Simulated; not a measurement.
# AlSi3H9: a spread of methods and bases, part 2 of 2

Gaussian basis; the settings change from run to run. The steps go on from the part before.

## 6. B2GP-PLYP/6-31G

This run has coordinates scaled by 0.96, a point charge of 1.00 e beside it.

Input file in.yaml:

```yaml
crystal:
  periodic: [false, false, false]
  atoms:
    - {symbol: Si, position_ang: [-0.691192, 1.993264, -1.064833]}
    - {symbol: Al, position_ang: [-0.031735, -0.024746, -0.031828]}
    - {symbol: Si, position_ang: [1.637200, 0.093720, 1.635091]}
    - {symbol: Si, position_ang: [-0.970016, -2.115406, -0.594882]}
    - {symbol: H, position_ang: [-1.700167, 1.825345, -2.064682]}
    - {symbol: H, position_ang: [-1.198590, 2.908752, -0.086407]}
    - {symbol: H, position_ang: [0.434310, 2.625576, -1.686209]}
    - {symbol: H, position_ang: [1.986805, -1.177328, 2.190567]}
    - {symbol: H, position_ang: [2.833403, 0.678111, 1.105625]}
    - {symbol: H, position_ang: [1.203635, 0.931785, 2.713432]}
    - {symbol: H, position_ang: [0.054176, -3.010581, -1.045091]}
    - {symbol: H, position_ang: [-1.570332, -2.713510, 0.560518]}
    - {symbol: H, position_ang: [-1.968105, -2.048197, -1.617093]}
basis:
  gaussian: {orbitals: 6-31G, point_charges: [{charge: 1.00, position_ang: [6.940, -0.800, -0.387]}]}
hamiltonian: {xc: {name: B2GP-PLYP}}
```

On the command line:

```
$ dft run in.yaml --threads 4 --pin off --events-out ev --progress --plain --max-ram 10444MiB
```

Output, cut to the lines that bear on the results:

```text
Functional definition: B2GP-PLYP
  name "B2GP-PLYP"
  cite "Karton, Tarnopolsky, Lamère, Schatz & Martin, J. Phys. Chem. A 112, 12868 (2008) doi:10.1021/jp801805p"
  cite "Becke, Phys. Rev. A 38, 3098 (1988) doi:10.1103/PhysRevA.38.3098"
  cite "Lee, Yang & Parr, Phys. Rev. B 37, 785 (1988) doi:10.1103/PhysRevB.37.785"
[...]
846 factors; integrals over basis functions are off by at most 1.7e-4 eV
[...]
mean field -30346.91688907 eV, -1115.2286257942 hartree, gradient 5.6e-6 eV, S^2 0.000000; 0 other end points of the search recorded, 0 dependent functions left out
20 core orbitals not correlated: weight in the atoms' cores, before any rotation towards them, 1.000 or more for the frozen orbitals, at most 0.000 for the correlated occupied ones
reference -30346.91704468 eV, -1115.2286315129 hartree; 12, 12 occupied and 38, 38 virtual orbitals, 846 factors
second order -6.24985086 eV of doubles, -0.00000000 eV of singles
Total energy: -30349.16699099 eV, -1115.3113155148 hartree
```

It took 1.3 s on 4 threads of Arm Neoverse V2, shared host; peak memory 0.52 GiB.

## 7. MP2/aug-pcseg-2

Options: coordinates scaled by 0.96, density fitting with def2-universal-jkfit.

Edit in.yaml of step 6 so:

```diff
@@ -17,3 +17,5 @@
 basis:
-  gaussian: {orbitals: 6-31G, point_charges: [{charge: 1.00, position_ang: [6.940, -0.800, -0.387]}]}
-hamiltonian: {xc: {name: B2GP-PLYP}}
+  gaussian: {orbitals: aug-pcseg-2, fitting: {mean_field: def2-universal-jkfit}}
+hamiltonian: {xc: {name: HF}}
+correlation: {method: mp2}
+output: {forces: true}
```

Launched as before.

Output, cut to the lines that bear on the results:

```text
Functional definition: HF
  name "HF"
  cite "Fock, Z. Phys. 61, 126 (1930) doi:10.1007/BF01340294"
  parent pbe
[...]
674 factors; integrals over basis functions are off by at most 1.2e0 eV
[...]
mean field -30311.98607434 eV, -1113.9449420298 hartree, gradient 2.0e-6 eV, S^2 0.000000; 0 other end points of the search recorded, 0 dependent functions left out
20 core orbitals not correlated: weight in the atoms' cores, before any rotation towards them, 1.000 or more for the frozen orbitals, at most 0.000 for the correlated occupied ones
reference -30311.98607434 eV, -1113.9449420298 hartree; 12, 12 occupied and 375, 375 virtual orbitals, 674 factors
second order -12.45610997 eV of doubles, -0.00000000 eV of singles
[...]
Total energy: -30324.44218431 eV, -1114.4026956282 hartree
Atom 0 at    -0.691192     1.993264    -1.064833 Å, force    -0.027057    -0.042110    -0.021857 eV/Å
[...]
Atom 3 at    -0.970016    -2.115406    -0.594882 Å, force    -0.028897     0.039389    -0.036580 eV/Å
Atom 4 at    -1.700167     1.825345    -2.064682 Å, force    -0.731317    -0.125112    -0.724060 eV/Å
Atom 5 at    -1.198590     2.908752    -0.086407 Å, force    -0.364105     0.655086     0.714434 eV/Å
Atom 6 at     0.434310     2.625576    -1.686209 Å, force     0.819549     0.450044    -0.445307 eV/Å
Atom 7 at     1.986805    -1.177328     2.190567 Å, force     0.251159    -0.924787     0.401034 eV/Å
Atom 8 at     2.833403     0.678111     1.105625 Å, force     0.858509     0.423028    -0.391345 eV/Å
Atom 9 at     1.203635     0.931785     2.713432 Å, force    -0.322119     0.606407     0.772843 eV/Å
Atom 10 at     0.054176    -3.010581    -1.045091 Å, force     0.748401    -0.638731    -0.323041 eV/Å
Atom 11 at    -1.570332    -2.713510     0.560518 Å, force    -0.429864    -0.423300     0.841561 eV/Å
Atom 12 at    -1.968105    -2.048197    -1.617093 Å, force    -0.724173     0.051190    -0.741927 eV/Å
Dipole moment:    -0.021831    -0.014923    -0.021638 e Å
```

It took 8 s on 4 threads of Arm Neoverse V2, shared host; peak memory 1 GiB.

Largest force 1.039 eV/Å, dipole 0.16 D.

## 8. rPW86-PBE/cc-pVTZ

Set apart from the defaults: high accuracy.

Input file in.yaml:

```yaml
crystal:
  periodic: [false, false, false]
  atoms:
    - {symbol: Si, position_ang: [-0.719992, 2.076316, -1.109201]}
    - {symbol: Al, position_ang: [-0.033057, -0.025777, -0.033155]}
    - {symbol: Si, position_ang: [1.705417, 0.097625, 1.703220]}
    - {symbol: Si, position_ang: [-1.010434, -2.203548, -0.619669]}
    - {symbol: H, position_ang: [-1.771008, 1.901401, -2.150710]}
    - {symbol: H, position_ang: [-1.248531, 3.029950, -0.090007]}
    - {symbol: H, position_ang: [0.452407, 2.734975, -1.756467]}
    - {symbol: H, position_ang: [2.069589, -1.226384, 2.281841]}
    - {symbol: H, position_ang: [2.951462, 0.706365, 1.151693]}
    - {symbol: H, position_ang: [1.253787, 0.970609, 2.826492]}
    - {symbol: H, position_ang: [0.056433, -3.136022, -1.088636]}
    - {symbol: H, position_ang: [-1.635762, -2.826572, 0.583873]}
    - {symbol: H, position_ang: [-2.050109, -2.133539, -1.684471]}
basis:
  gaussian: {orbitals: cc-pVTZ}
hamiltonian: {xc: {name: rPW86-PBE}}
accuracy: high
output: {forces: true}
```

The command is unchanged.

Output, cut to the lines that bear on the results:

```text
Functional definition: rPW86-PBE
  name "rPW86-PBE"
  cite "Murray, Lee & Langreth, J. Chem. Theory Comput. 5, 2754 (2009) doi:10.1021/ct900365q"
  cite "Perdew, Burke & Ernzerhof, Phys. Rev. Lett. 77, 3865 (1996) doi:10.1103/PhysRevLett.77.3865"
  parent pbe
[...]
4666 factors; integrals over basis functions are off by at most 1.4e-8 eV
[...]
mean field -30409.54706079 eV, -1117.5302421526 hartree, gradient 5.7e-8 eV, S^2 0.000000; 0 other end points of the search recorded, 0 dependent functions left out
[...]
reference -30409.54708016 eV, -1117.5302428645 hartree; 32, 32 occupied and 230, 230 virtual orbitals, 4666 factors
Total energy: -30409.54708016 eV, -1117.5302428645 hartree
Atom 0 at    -0.719992     2.076316    -1.109201 Å, force    -0.009834    -0.021394    -0.006743 eV/Å
Atom 1 at    -0.033057    -0.025777    -0.033155 Å, force     0.000606     0.001948     0.000449 eV/Å
[...]
Atom 3 at    -1.010434    -2.203548    -0.619669 Å, force    -0.007744     0.021214    -0.011937 eV/Å
Atom 4 at    -1.771008     1.901401    -2.150710 Å, force    -0.078276     0.006759    -0.081026 eV/Å
Atom 5 at    -1.248531     3.029950    -0.090007 Å, force    -0.041020     0.084499     0.066655 eV/Å
Atom 6 at     0.452407     2.734975    -1.756467 Å, force     0.080548     0.063482    -0.052480 eV/Å
Atom 7 at     2.069589    -1.226384     2.281841 Å, force     0.040597    -0.090472     0.055558 eV/Å
Atom 8 at     2.951462     0.706365     1.151693 Å, force     0.101605     0.046436    -0.027264 eV/Å
Atom 9 at     1.253787     0.970609     2.826492 Å, force    -0.020063     0.065328     0.092543 eV/Å
Atom 10 at     0.056433    -3.136022    -1.088636 Å, force     0.071218    -0.083518    -0.035507 eV/Å
Atom 11 at    -1.635762    -2.826572     0.583873 Å, force    -0.049675    -0.061426     0.084049 eV/Å
Atom 12 at    -2.050109    -2.133539    -1.684471 Å, force    -0.079559    -0.014831    -0.077654 eV/Å
Dipole moment:    -0.020570    -0.013994    -0.020211 e Å
```

Run time: 25 s. Hardware: 4 threads of Arm Neoverse V2, shared host; peak memory 1.9 GiB.

Largest force 0.115 eV/Å, dipole 0.15 D.

## 9. PBE/def2-SVP

Edit in.yaml of step 8 so:

```diff
@@ -17,5 +17,4 @@
 basis:
-  gaussian: {orbitals: cc-pVTZ}
-hamiltonian: {xc: {name: rPW86-PBE}}
-accuracy: high
+  gaussian: {orbitals: def2-SVP}
+hamiltonian: {xc: {name: PBE}}
 output: {forces: true}
```

Same command.

Output, cut to the lines that bear on the results:

```text
Functional definition: PBE
  name "PBE"
  cite "Perdew, Burke & Ernzerhof, Phys. Rev. Lett. 77, 3865 (1996) doi:10.1103/PhysRevLett.77.3865"
  parent pbe
[...]
1303 factors; their error is unknown
[...]
mean field -30349.46616829 eV, -1115.3223100775 hartree, gradient 5.4e-5 eV, S^2 0.000000; 0 other end points of the search recorded, 0 dependent functions left out
[...]
reference -30349.46621546 eV, -1115.3223118112 hartree; 32, 32 occupied and 85, 85 virtual orbitals, 1303 factors
Total energy: -30349.46621546 eV, -1115.3223118112 hartree
Atom 0 at    -0.719992     2.076316    -1.109201 Å, force     0.051080    -0.230073     0.092412 eV/Å
Atom 1 at    -0.033057    -0.025777    -0.033155 Å, force    -0.002914    -0.001176    -0.002558 eV/Å
Atom 2 at     1.705417     0.097625     1.703220 Å, force    -0.176750    -0.040785    -0.174075 eV/Å
Atom 3 at    -1.010434    -2.203548    -0.619669 Å, force     0.080062     0.237971     0.036968 eV/Å
Atom 4 at    -1.771008     1.901401    -2.150710 Å, force    -0.225113    -0.035038    -0.223350 eV/Å
Atom 5 at    -1.248531     3.029950    -0.090007 Å, force    -0.109009     0.208589     0.219649 eV/Å
Atom 6 at     0.452407     2.734975    -1.756467 Å, force     0.253299     0.145895    -0.135167 eV/Å
Atom 7 at     2.069589    -1.226384     2.281841 Å, force     0.080187    -0.283012     0.126440 eV/Å
Atom 8 at     2.951462     0.706365     1.151693 Å, force     0.266997     0.135684    -0.116769 eV/Å
Atom 9 at     1.253787     0.970609     2.826492 Å, force    -0.094821     0.191705     0.239916 eV/Å
Atom 10 at     0.056433    -3.136022    -1.088636 Å, force     0.229746    -0.204053    -0.095608 eV/Å
Atom 11 at    -1.635762    -2.826572     0.583873 Å, force    -0.129918    -0.138297     0.259849 eV/Å
Atom 12 at    -2.050109    -2.133539    -1.684471 Å, force    -0.222846     0.012589    -0.227706 eV/Å
Dipole moment:    -0.013964    -0.008814    -0.013992 e Å
```

Run time: 1.1 s. Hardware: 4 threads of Arm Neoverse V2, shared host; peak memory 0.52 GiB.

Largest force 0.322 eV/Å, dipole 0.10 D.

## 10. B3LYP5/x2c-TZVPPall

Edit in.yaml of step 9 so:

```diff
@@ -17,4 +17,3 @@
 basis:
-  gaussian: {orbitals: def2-SVP}
-hamiltonian: {xc: {name: PBE}}
-output: {forces: true}
+  gaussian: {orbitals: x2c-TZVPPall}
+hamiltonian: {xc: {name: B3LYP5}}
```

The command is unchanged.

Output, cut to the lines that bear on the results:

```text
Functional definition: B3LYP5
  name "B3LYP5"
  cite "Stephens, Devlin, Chabalowski & Frisch, J. Phys. Chem. 98, 11623 (1994) doi:10.1021/j100096a001"
  cite "Becke, Phys. Rev. A 38, 3098 (1988) doi:10.1103/PhysRevA.38.3098"
  cite "Lee, Yang & Parr, Phys. Rev. B 37, 785 (1988) doi:10.1103/PhysRevB.37.785"
  cite "Vosko, Wilk & Nusair, Can. J. Phys. 58, 1200 (1980) doi:10.1139/p80-159"
[...]
1723 factors; their error is unknown
[...]
mean field -30434.46662740 eV, -1118.4460193347 hartree, gradient 2.1e-5 eV, S^2 0.000000; 0 other end points of the search recorded, 0 dependent functions left out
reference -30434.46699026 eV, -1118.4460326696 hartree; 32, 32 occupied and 262, 262 virtual orbitals, 1723 factors
Total energy: -30434.46699026 eV, -1118.4460326696 hartree
Relativity: scalar
```

It took 3 s on 4 threads of Arm Neoverse V2, shared host; peak memory 0.7 GiB.

## 11. All runs side by side

```csv
level,charge,multiplicity,geometry,functions,energy (eV),time
B3LYP/aug-cc-pVDZ,0,1,shaken,189,-30377.788,3.1 s
RPA/x2c-TZVPPall,0,1,shaken,294,-30391.150,29 s
wB97X/def2-mTZVPP,0,1,relaxed,148,-30375.802,4.5 s
wB97X/cc-pVDZ,0,1,shaken,117,-30374.637,4.3 s
B2GP-PLYP/6-31G,0,1,"scaled, point charge",70,-30349.167,1.3 s
MP2/aug-pcseg-2,0,1,scaled,407,-30324.442,8 s
rPW86-PBE/cc-pVTZ,0,1,relaxed,262,-30409.547,25 s
PBE/def2-SVP,0,1,relaxed,117,-30349.466,1.1 s
B3LYP5/x2c-TZVPPall,0,1,relaxed,294,-30434.467,3 s
```

## 12. Results

What follows sums up all 2 parts.

```
                                         quantity                   value
                                             runs                       9
                                         quickest     PBE/def2-SVP, 1.1 s
                                          slowest  RPA/x2c-TZVPPall, 29 s
spread of total energies, same state and geometry                 85.0 eV
                  dipole, same state and geometry          0.10 to 0.15 D
```

In words: RPA/x2c-TZVPPall took 27 times as long as PBE/def2-SVP. The jobs differ in tasks and options as well as level. Total energies at one charge and spin differ by 85 eV between levels, so only differences within one level mean anything. Some of these runs are scalar-relativistic and others not, which shifts the totals of all-electron atoms past neon by eV; core potentials, where a basis has them, take the core out of the total altogether. At the PBE0-D4/def2-TZVP geometry and in the same state, runs without warnings or point charges leave forces up to 0.32 eV/Å (PBE/def2-SVP), against 2.8 eV/Å where the atoms were moved.
